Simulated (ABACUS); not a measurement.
# Ge2W under changes of volume

One of the cells (15.049 Å³/atom); the others are scaled copies at fixed shape and fractional positions:

```
CELL_PARAMETERS angstrom
-1.66000 1.66000 4.09600
1.66000 -1.66000 4.09600
1.66000 1.66000 -4.09600
ATOMIC_POSITIONS crystal
W 0.00000 0.00000 0.00000
Ge 0.66670 0.66670 0.00000
Ge 0.33330 0.33330 0.00000
```

```yaml
Program: ABACUS 3.10.1
Functional: PBE
Potentials_or_basis: PseudoDojo NC SR 0.4.1 PBE standard
Cutoff: 1075 eV
Density_cutoff: 4299 eV
Basis: plane waves
k_mesh: 11 × 11 × 11
Occupations: fermi-dirac, width 0.05 eV
Spin: no spin polarisation
```

| volume (Å³/atom) | energy over the lowest point (meV/atom) | pressure (GPa) | largest force (eV/Å) |
| --- | --- | --- | --- |
| 14.146 | 67.67 | 18.6 | 0.486 |
| 14.447 | 37.77 | 13.4 | 0.521 |
| 14.748 | 17.16 | 8.7 | 0.547 |
| 15.049 | ? | ? | ? |
| 15.350 | 0.00 | 0.8 | 0.603 |
| 15.651 | 1.79 | -2.6 | 0.624 |
| 15.952 | 9.51 | -5.6 | 0.648 |

**Question.** What does the run at 15.049 Å³/atom give?

**Answer.** Energy over the lowest point 4.86 meV/atom; pressure 4.5 GPa; largest force 0.576 eV/Å.

Worked out: A Birch-Murnaghan fit of order 3 (a polynomial in V^(-2/3)) to the other rows has its minimum at 15.42 Å³/atom with B0 = V·E''(V) = 177 GPa and B' = 4.7 at fixed shape and positions, which overstates the stiffness. It gives 4.87 meV/atom at 15.049 Å³/atom, against the run's 4.86, and -dE/dV = 4.5 GPa, against 4.5.

Energies are extrapolated to zero smearing.

Caveats: the cell's inner coordinates are idealised or old, which leaves forces on the atoms.

Timing: 7 timed runs behind this (PBE equation of state; inputs of 3 atoms) took 36 to 61 s of wall time each (median 53 s), on 4 MPI ranks of AMD EPYC 9R45 (Zen 5). Launch command: `OMP_NUM_THREADS=1 mpirun -np 4 abacus > log`. The hosts were shared with other jobs.
